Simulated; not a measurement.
**CH₇BSSi: a few dozen steps of dynamics**

Aim: follow CH₇BSSi for 20 steps at constant energy (1500 K) and see how far bonds stretch and how energy moves between motion and potential.

Program: an electronic-structure code, Gaussian basis. Level of theory: BLYP/6-31G* with D3(BJ) dispersion. These are calculated values, not measurements.

## Step 1: The relaxed structure

An earlier PBE0-D4 in a triple-zeta def2 set relaxation fixed the geometry.

SMILES `C[SiH2]BS`, 11 atoms, charge 0, spin multiplicity 1.

Atoms are counted from 1 here; the program's logs count them from 0.

Bond lengths: C1–Si2 1.878 Å, C1–H5 1.092 Å, C1–H6 1.092 Å, C1–H7 1.092 Å, Si2–B3 2.007 Å, Si2–H8 1.495 Å, Si2–H9 1.494 Å, B3–S4 1.763 Å, B3–H10 1.196 Å, S4–H11 1.347 Å. Angles: Si2–C1–H5 110.9°, Si2–C1–H6 110.8°, Si2–C1–H7 110.6°, H5–C1–H6 108.1°, H5–C1–H7 108.1°, H6–C1–H7 108.2°, C1–Si2–B3 112.3°, C1–Si2–H8 109.7°, C1–Si2–H9 109.3°, B3–Si2–H8 109.7°, B3–Si2–H9 108.6°, H8–Si2–H9 107.0°, Si2–B3–S4 123.7°, Si2–B3–H10 123.1°, S4–B3–H10 113.1°, B3–S4–H11 99.9°.

Geometry (Å):

```xyz
11

C    -0.8559    1.5519   -0.0176
Si   -0.3097   -0.1341    0.6053
B     1.3835   -0.7594   -0.2723
S     1.5439   -2.3092   -1.0976
H    -1.0520    1.5259   -1.0917
H    -1.7690    1.8744    0.4873
H    -0.0812    2.2994    0.1674
H    -1.3969   -1.1336    0.3740
H    -0.0858   -0.0668    2.0807
H     2.3902   -0.1132   -0.2865
H     0.2983   -2.7924   -0.9286
```

## Step 2: Dynamics

File in.yaml:

```yaml
crystal:
  periodic: [false, false, false]
  atoms:
    - {symbol: C, position_ang: [-0.855879, 1.551898, -0.017584]}
    - {symbol: Si, position_ang: [-0.309718, -0.134052, 0.605320]}
    - {symbol: B, position_ang: [1.383532, -0.759387, -0.272281]}
    - {symbol: S, position_ang: [1.543947, -2.309162, -1.097583]}
    - {symbol: H, position_ang: [-1.052024, 1.525900, -1.091711]}
    - {symbol: H, position_ang: [-1.769042, 1.874353, 0.487261]}
    - {symbol: H, position_ang: [-0.081226, 2.299360, 0.167434]}
    - {symbol: H, position_ang: [-1.396866, -1.133571, 0.373964]}
    - {symbol: H, position_ang: [-0.085843, -0.066843, 2.080719]}
    - {symbol: H, position_ang: [2.390177, -0.113209, -0.286514]}
    - {symbol: H, position_ang: [0.298344, -2.792388, -0.928624]}
basis:
  gaussian: {orbitals: "6-31G*"}
hamiltonian: {xc: {name: BLYP}, dispersion: d3bj}
md: {timestep: 0.5 fs, n_steps: 20, ensemble: nve, temperature: 1500, initial_velocities: maxwell_boltzmann, seed: 400}
```

Command:

```sh
dft run in.yaml --threads 2 --pin off --events-out ev --progress --plain --max-ram 4352MiB
```

The log of the run:

```text
Functional definition: BLYP
  name "BLYP"
  cite "Becke, Phys. Rev. A 38, 3098 (1988) doi:10.1103/PhysRevA.38.3098"
  cite "Lee, Yang & Parr, Phys. Rev. B 37, 785 (1988) doi:10.1103/PhysRevB.37.785"
  parameter beta = 0.0042
  parameter a = 0.04918
  parameter b = 0.132
  parameter c = 0.2533
  parameter d = 0.349
  exchange = b88_x(beta = beta)
  correlation = lyp_c(a = a, b = b, c = c, d = d)
1040 factors; their error is unknown
mean field evaluation 1: about -20530.5014 eV, gradient 5.5e1 eV
mean field evaluation 2: about -20519.5926 eV, gradient 7.7e1 eV
mean field evaluation 4: about -20538.2083 eV, gradient 3.9e0 eV
mean field evaluation 8: about -20538.1757 eV, gradient 2.4e-1 eV
mean field evaluation 16: about -20538.1759 eV, gradient 6.7e-5 eV
mean field -20538.17586212 eV, -754.7640416574 hartree, gradient 6.7e-5 eV, S^2 0.000000; 0 other end points of the search recorded, 0 dependent functions left out
the calculation of the forces begins
reference -20538.17620450 eV, -754.7640542397 hartree; 24, 24 occupied and 58, 58 virtual orbitals, 1040 factors
md step     0: t =     0.00 fs  T =  1500.0 K  F+E_penalty+E_count = -20538.69937618 eV  E_kin = 1.745010 eV  conserved = -20536.95436619 eV  (26 SCF iters)
these checks for a lower state are left out or cut short: starts, cluster_reference, orbital_swaps, neighbouring_geometries, increment
1040 factors; their error is unknown
mean field -20538.13487556 eV, -754.7625354291 hartree, gradient 2.2e-5 eV, S^2 0.000000; 0 other end points of the search recorded, 0 dependent functions left out
the calculation of the forces begins
reference -20538.13521758 eV, -754.7625479981 hartree; 24, 24 occupied and 58, 58 virtual orbitals, 1040 factors
md step     1: t =     0.50 fs  T =  1466.6 K  F+E_penalty+E_count = -20538.65979703 eV  E_kin = 1.706136 eV  conserved = -20536.95366126 eV  (29 SCF iters, 3 dispersion substeps)
these checks for a lower state are left out or cut short: starts, cluster_reference, orbital_swaps, neighbouring_geometries, increment
1040 factors; their error is unknown
mean field -20538.04418633 eV, -754.7592026611 hartree, gradient 2.1e-5 eV, S^2 0.000000; 0 other end points of the search recorded, 0 dependent functions left out
the calculation of the forces begins
reference -20538.04452836 eV, -754.7592152305 hartree; 24, 24 occupied and 58, 58 virtual orbitals, 1040 factors
md step     2: t =     1.00 fs  T =  1390.8 K  F+E_penalty+E_count = -20538.57042129 eV  E_kin = 1.617952 eV  conserved = -20536.95246950 eV  (28 SCF iters, 3 dispersion substeps)
these checks for a lower state are left out or cut short: starts, cluster_reference, orbital_swaps, neighbouring_geometries, increment
1040 factors; their error is unknown
mean field evaluation 32: about -20538.0031 eV, gradient 6.3e-3 eV
mean field -20537.92136988 eV, -754.7546892400 hartree, gradient 2.1e-5 eV, S^2 0.000000; 0 other end points of the search recorded, 0 dependent functions left out
the calculation of the forces begins
reference -20537.92171231 eV, -754.7547018240 hartree; 24, 24 occupied and 58, 58 virtual orbitals, 1040 factors
md step     3: t =     1.50 fs  T =  1287.3 K  F+E_penalty+E_count = -20538.44879436 eV  E_kin = 1.497589 eV  conserved = -20536.95120534 eV  (29 SCF iters, 3 dispersion substeps)
these checks for a lower state are left out or cut short: starts, cluster_reference, orbital_swaps, neighbouring_geometries, increment
1040 factors; their error is unknown
mean field -20537.78544311 eV, -754.7496940232 hartree, gradient 2.1e-5 eV, S^2 0.000000; 0 other end points of the search recorded, 0 dependent functions left out
the calculation of the forces begins
reference -20537.78578624 eV, -754.7497066330 hartree; 24, 24 occupied and 58, 58 virtual orbitals, 1040 factors
md step     4: t =     2.00 fs  T =  1172.2 K  F+E_penalty+E_count = -20538.31391219 eV  E_kin = 1.363663 eV  conserved = -20536.95024941 eV  (28 SCF iters, 3 dispersion substeps)
these checks for a lower state are left out or cut short: starts, cluster_reference, orbital_swaps, neighbouring_geometries, increment
1040 factors; their error is unknown
mean field -20537.65105803 eV, -754.7447554625 hartree, gradient 2.1e-5 eV, S^2 0.000000; 0 other end points of the search recorded, 0 dependent functions left out
the calculation of the forces begins
reference -20537.65140208 eV, -754.7447681062 hartree; 24, 24 occupied and 58, 58 virtual orbitals, 1040 factors
md step     5: t =     2.50 fs  T =  1057.8 K  F+E_penalty+E_count = -20538.18041579 eV  E_kin = 1.230623 eV  conserved = -20536.94979317 eV  (28 SCF iters, 3 dispersion substeps)
these checks for a lower state are left out or cut short: starts, cluster_reference, orbital_swaps, neighbouring_geometries, increment
1040 factors; their error is unknown
mean field -20537.52549765 eV, -754.7401412038 hartree, gradient 2.2e-5 eV, S^2 0.000000; 0 other end points of the search recorded, 0 dependent functions left out
the calculation of the forces begins
reference -20537.52584275 eV, -754.7401538861 hartree; 24, 24 occupied and 58, 58 virtual orbitals, 1040 factors
md step     6: t =     3.00 fs  T =   950.6 K  F+E_penalty+E_count = -20538.05558684 eV  E_kin = 1.105816 eV  conserved = -20536.94977104 eV  (29 SCF iters, 3 dispersion substeps)
these checks for a lower state are left out or cut short: starts, cluster_reference, orbital_swaps, neighbouring_geometries, increment
1040 factors; their error is unknown
mean field evaluation 64: about -20537.4095 eV, gradient 2.2e-5 eV
mean field -20537.40947890 eV, -754.7358775936 hartree, gradient 2.2e-5 eV, S^2 0.000000; 0 other end points of the search recorded, 0 dependent functions left out
the calculation of the forces begins
reference -20537.40982512 eV, -754.7358903166 hartree; 24, 24 occupied and 58, 58 virtual orbitals, 1040 factors
md step     7: t =     3.50 fs  T =   851.2 K  F+E_penalty+E_count = -20537.94014984 eV  E_kin = 0.990209 eV  conserved = -20536.94994052 eV  (29 SCF iters, 3 dispersion substeps)
these checks for a lower state are left out or cut short: starts, cluster_reference, orbital_swaps, neighbouring_geometries, increment
1040 factors; their error is unknown
mean field -20537.30065766 eV, -754.7318784866 hartree, gradient 2.3e-5 eV, S^2 0.000000; 0 other end points of the search recorded, 0 dependent functions left out
the calculation of the forces begins
reference -20537.30100497 eV, -754.7318912500 hartree; 24, 24 occupied and 58, 58 virtual orbitals, 1040 factors
md step     8: t =     4.00 fs  T =   757.9 K  F+E_penalty+E_count = -20537.83177618 eV  E_kin = 0.881730 eV  conserved = -20536.95004583 eV  (29 SCF iters, 3 dispersion substeps)
these checks for a lower state are left out or cut short: starts, cluster_reference, orbital_swaps, neighbouring_geometries, increment
1040 factors; their error is unknown
mean field -20537.19745979 eV, -754.7280860348 hartree, gradient 2.5e-5 eV, S^2 0.000000; 0 other end points of the search recorded, 0 dependent functions left out
the calculation of the forces begins
reference -20537.19780814 eV, -754.7280988365 hartree; 24, 24 occupied and 58, 58 virtual orbitals, 1040 factors
md step     9: t =     4.50 fs  T =   669.6 K  F+E_penalty+E_count = -20537.72891399 eV  E_kin = 0.778968 eV  conserved = -20536.94994574 eV  (30 SCF iters, 3 dispersion substeps)
these checks for a lower state are left out or cut short: starts, cluster_reference, orbital_swaps, neighbouring_geometries, increment
1040 factors; their error is unknown
mean field -20537.10129409 eV, -754.7245520105 hartree, gradient 2.6e-5 eV, S^2 0.000000; 0 other end points of the search recorded, 0 dependent functions left out
the calculation of the forces begins
reference -20537.10164339 eV, -754.7245648472 hartree; 24, 24 occupied and 58, 58 virtual orbitals, 1040 factors
md step    10: t =     5.00 fs  T =   587.4 K  F+E_penalty+E_count = -20537.63299872 eV  E_kin = 0.683353 eV  conserved = -20536.94964600 eV  (29 SCF iters, 3 dispersion substeps)
these checks for a lower state are left out or cut short: starts, cluster_reference, orbital_swaps, neighbouring_geometries, increment
1040 factors; their error is unknown
mean field -20537.01660644 eV, -754.7214397969 hartree, gradient 8.0e-6 eV, S^2 0.000000; 0 other end points of the search recorded, 0 dependent functions left out
the calculation of the forces begins
reference -20537.01695658 eV, -754.7214526641 hartree; 24, 24 occupied and 58, 58 virtual orbitals, 1040 factors
md step    11: t =     5.50 fs  T =   515.1 K  F+E_penalty+E_count = -20537.54850349 eV  E_kin = 0.599254 eV  conserved = -20536.94924937 eV  (30 SCF iters, 3 dispersion substeps)
these checks for a lower state are left out or cut short: starts, cluster_reference, orbital_swaps, neighbouring_geometries, increment
1040 factors; their error is unknown
mean field evaluation 96: about -20536.9493 eV, gradient 2.4e-1 eV
mean field -20536.94941161 eV, -754.7189704325 hartree, gradient 8.2e-6 eV, S^2 0.000000; 0 other end points of the search recorded, 0 dependent functions left out
the calculation of the forces begins
reference -20536.94976243 eV, -754.7189833247 hartree; 24, 24 occupied and 58, 58 virtual orbitals, 1040 factors
md step    12: t =     6.00 fs  T =   457.8 K  F+E_penalty+E_count = -20537.48146616 eV  E_kin = 0.532576 eV  conserved = -20536.94888981 eV  (30 SCF iters, 3 dispersion substeps)
these checks for a lower state are left out or cut short: starts, cluster_reference, orbital_swaps, neighbouring_geometries, increment
1040 factors; their error is unknown
mean field -20536.90527454 eV, -754.7173484250 hartree, gradient 8.4e-6 eV, S^2 0.000000; 0 other end points of the search recorded, 0 dependent functions left out
the calculation of the forces begins
reference -20536.90562586 eV, -754.7173613358 hartree; 24, 24 occupied and 58, 58 virtual orbitals, 1040 factors
md step    13: t =     6.50 fs  T =   420.2 K  F+E_penalty+E_count = -20537.43746658 eV  E_kin = 0.488782 eV  conserved = -20536.94868461 eV  (30 SCF iters, 3 dispersion substeps)
these checks for a lower state are left out or cut short: starts, cluster_reference, orbital_swaps, neighbouring_geometries, increment
1040 factors; their error is unknown
mean field -20536.88750241 eV, -754.7166953113 hartree, gradient 8.5e-6 eV, S^2 0.000000; 0 other end points of the search recorded, 0 dependent functions left out
the calculation of the forces begins
reference -20536.88785404 eV, -754.7167082333 hartree; 24, 24 occupied and 58, 58 virtual orbitals, 1040 factors
md step    14: t =     7.00 fs  T =   405.0 K  F+E_penalty+E_count = -20537.41981731 eV  E_kin = 0.471109 eV  conserved = -20536.94870843 eV  (31 SCF iters, 3 dispersion substeps)
these checks for a lower state are left out or cut short: starts, cluster_reference, orbital_swaps, neighbouring_geometries, increment
1040 factors; their error is unknown
mean field -20536.89598683 eV, -754.7170071079 hartree, gradient 8.5e-6 eV, S^2 0.000000; 0 other end points of the search recorded, 0 dependent functions left out
the calculation of the forces begins
reference -20536.89633853 eV, -754.7170200326 hartree; 24, 24 occupied and 58, 58 virtual orbitals, 1040 factors
md step    15: t =     7.50 fs  T =   412.1 K  F+E_penalty+E_count = -20537.42840765 eV  E_kin = 0.479429 eV  conserved = -20536.94897913 eV  (30 SCF iters, 3 dispersion substeps)
these checks for a lower state are left out or cut short: starts, cluster_reference, orbital_swaps, neighbouring_geometries, increment
1040 factors; their error is unknown
mean field evaluation 128: about -20536.9269 eV, gradient 8.4e-6 eV
mean field -20536.92693966 eV, -754.7181446035 hartree, gradient 8.4e-6 eV, S^2 0.000000; 0 other end points of the search recorded, 0 dependent functions left out
the calculation of the forces begins
reference -20536.92729120 eV, -754.7181575222 hartree; 24, 24 occupied and 58, 58 virtual orbitals, 1040 factors
md step    16: t =     8.00 fs  T =   438.4 K  F+E_penalty+E_count = -20537.45944344 eV  E_kin = 0.509996 eV  conserved = -20536.94944745 eV  (30 SCF iters, 3 dispersion substeps)
these checks for a lower state are left out or cut short: starts, cluster_reference, orbital_swaps, neighbouring_geometries, increment
1040 factors; their error is unknown
mean field -20536.97367997 eV, -754.7198622780 hartree, gradient 8.3e-6 eV, S^2 0.000000; 0 other end points of the search recorded, 0 dependent functions left out
the calculation of the forces begins
reference -20536.97403112 eV, -754.7198751828 hartree; 24, 24 occupied and 58, 58 virtual orbitals, 1040 factors
1040 factors; their error is unknown
mean field -20536.97367997 eV, -754.7198622780 hartree, gradient 9.1e-6 eV, S^2 0.000000; 1 other end points of the search recorded, 0 dependent functions left out
the calculation of the forces begins
reference -20536.97403112 eV, -754.7198751828 hartree; 24, 24 occupied and 58, 58 virtual orbitals, 1040 factors
md step    17: t =     8.50 fs  T =   478.1 K  F+E_penalty+E_count = -20537.50623734 eV  E_kin = 0.556244 eV  conserved = -20536.94999357 eV  (28 SCF iters, 3 dispersion substeps)
these checks for a lower state are left out or cut short: starts, cluster_reference, orbital_swaps, neighbouring_geometries, increment
1040 factors; their error is unknown
mean field evaluation 160: about -20537.0285 eV, gradient 8.6e-4 eV
mean field -20537.02849384 eV, -754.7218766509 hartree, gradient 8.1e-6 eV, S^2 0.000000; 0 other end points of the search recorded, 0 dependent functions left out
the calculation of the forces begins
reference -20537.02884446 eV, -754.7218895358 hartree; 24, 24 occupied and 58, 58 virtual orbitals, 1040 factors
md step    18: t =     9.00 fs  T =   524.9 K  F+E_penalty+E_count = -20537.56106991 eV  E_kin = 0.610626 eV  conserved = -20536.95044380 eV  (29 SCF iters, 3 dispersion substeps)
these checks for a lower state are left out or cut short: starts, cluster_reference, orbital_swaps, neighbouring_geometries, increment
1040 factors; their error is unknown
mean field -20537.08523033 eV, -754.7239616783 hartree, gradient 2.6e-5 eV, S^2 0.000000; 0 other end points of the search recorded, 0 dependent functions left out
the calculation of the forces begins
reference -20537.08558031 eV, -754.7239745398 hartree; 24, 24 occupied and 58, 58 virtual orbitals, 1040 factors
md step    19: t =     9.50 fs  T =   573.5 K  F+E_penalty+E_count = -20537.61778460 eV  E_kin = 0.667152 eV  conserved = -20536.95063222 eV  (28 SCF iters, 3 dispersion substeps)
these checks for a lower state are left out or cut short: starts, cluster_reference, orbital_swaps, neighbouring_geometries, increment
1040 factors; their error is unknown
mean field -20537.14166176 eV, -754.7260354952 hartree, gradient 2.5e-5 eV, S^2 0.000000; 0 other end points of the search recorded, 0 dependent functions left out
the calculation of the forces begins
reference -20537.14201108 eV, -754.7260483322 hartree; 24, 24 occupied and 58, 58 virtual orbitals, 1040 factors
1040 factors; their error is unknown
mean field evaluation 192: about -20537.1417 eV, gradient 2.6e-4 eV
mean field -20537.14166176 eV, -754.7260354952 hartree, gradient 2.5e-5 eV, S^2 0.000000; 1 other end points of the search recorded, 0 dependent functions left out
the calculation of the forces begins
reference -20537.14201108 eV, -754.7260483322 hartree; 24, 24 occupied and 58, 58 virtual orbitals, 1040 factors
md step    20: t =    10.00 fs  T =   622.0 K  F+E_penalty+E_count = -20537.67414659 eV  E_kin = 0.723642 eV  conserved = -20536.95050442 eV  (28 SCF iters, 3 dispersion substeps)
Total energy: -20537.67449591 eV, -754.7456167888 hartree
Atom 0 at    -0.801863     1.599609    -0.015700 Å, force    -0.813810    -1.561271     0.142782 eV/Å
Atom 1 at    -0.351643    -0.179741     0.620359 Å, force     0.937490     1.081049    -0.400682 eV/Å
Atom 2 at     1.294542    -0.802990    -0.374339 Å, force     0.565924     3.857562     1.383359 eV/Å
Atom 3 at     1.568938    -2.273534    -1.064472 Å, force     1.885870    -3.143773    -1.993853 eV/Å
Atom 4 at    -1.016224     1.430857    -1.091606 Å, force     0.252268     0.630149     0.149863 eV/Å
Atom 5 at    -1.734387     1.995575     0.474311 Å, force     0.955067     0.102824    -0.201863 eV/Å
Atom 6 at     0.152561     2.098120     0.197896 Å, force    -0.377224     0.741458    -0.265633 eV/Å
Atom 7 at    -1.485711    -1.146029     0.295185 Å, force     0.205463     0.039757     0.765220 eV/Å
Atom 8 at     0.350543     0.159406     1.969662 Å, force    -0.965650    -0.740433    -0.137096 eV/Å
Atom 9 at     2.362893    -0.213235    -0.513328 Å, force    -0.608930     0.467579     0.489531 eV/Å
Atom 10 at     0.357808    -2.692171    -0.929671 Å, force    -2.036467    -1.474900     0.068371 eV/Å
Dipole moment:    -0.230834    -0.064076    -0.022448 e Å
```

Run time: 21 s. Hardware: 2 threads of AMD EPYC 9B14, shared host.

## Step 3: Frames and traces

Step by step, with energies from the first frame:

```
time (fs)  T (K)  potential (meV)  conserved (meV)  S4–H11 (Å)
      0.0   1500              0.0             0.00       1.347
      0.5   1467             39.6             0.71       1.375
      1.0   1391            129.0             1.90       1.403
      1.5   1287            250.6             3.16       1.429
      2.0   1172            385.5             4.12       1.452
      2.5   1058            519.0             4.57       1.472
      3.0    951            643.8             4.60       1.488
      3.5    851            759.2             4.43       1.498
      4.0    758            867.6             4.32       1.504
      4.5    670            970.5             4.42       1.505
      5.0    587           1066.4             4.72       1.500
      5.5    515           1150.9             5.12       1.491
      6.0    458           1217.9             5.48       1.477
      6.5    420           1261.9             5.68       1.459
      7.0    405           1279.6             5.66       1.437
      7.5    412           1271.0             5.39       1.412
      8.0    438           1239.9             4.92       1.386
      8.5    478           1193.1             4.37       1.358
      9.0    525           1138.3             3.92       1.332
      9.5    573           1081.6             3.73       1.308
     10.0    622           1025.2             3.86       1.289
```

Positions (Å) and forces (eV/Å) at 10.0 fs:

```xyz
11

C    -0.802    1.600   -0.016   -0.814   -1.561    0.143
Si   -0.352   -0.180    0.620    0.937    1.081   -0.401
B     1.295   -0.803   -0.374    0.566    3.858    1.383
S     1.569   -2.274   -1.064    1.886   -3.144   -1.994
H    -1.016    1.431   -1.092    0.252    0.630    0.150
H    -1.734    1.996    0.474    0.955    0.103   -0.202
H     0.153    2.098    0.198   -0.377    0.741   -0.266
H    -1.486   -1.146    0.295    0.205    0.040    0.765
H     0.351    0.159    1.970   -0.966   -0.740   -0.137
H     2.363   -0.213   -0.513   -0.609    0.468    0.490
H     0.358   -2.692   -0.930   -2.036   -1.475    0.068
```

## Step 4: What came out

```
                              quantity                          value
                                length             20 steps of 0.5 fs
     temperature, first and last frame                    1500, 622 K
              temperature, second half  mean 494 K, from 405 to 622 K
                swing of the potential                       1280 meV
largest change of the conserved energy                       5.68 meV
                       range of S4–H11               1.289 to 1.505 Å
```

In words: The conserved energy moves by 5.68 meV, 0.4 % of the potential's swing, so the step is short enough for this stretch. S4–H11 swings most, by 0.22 Å; no bond breaks. A run of 10 fs gives no averages.
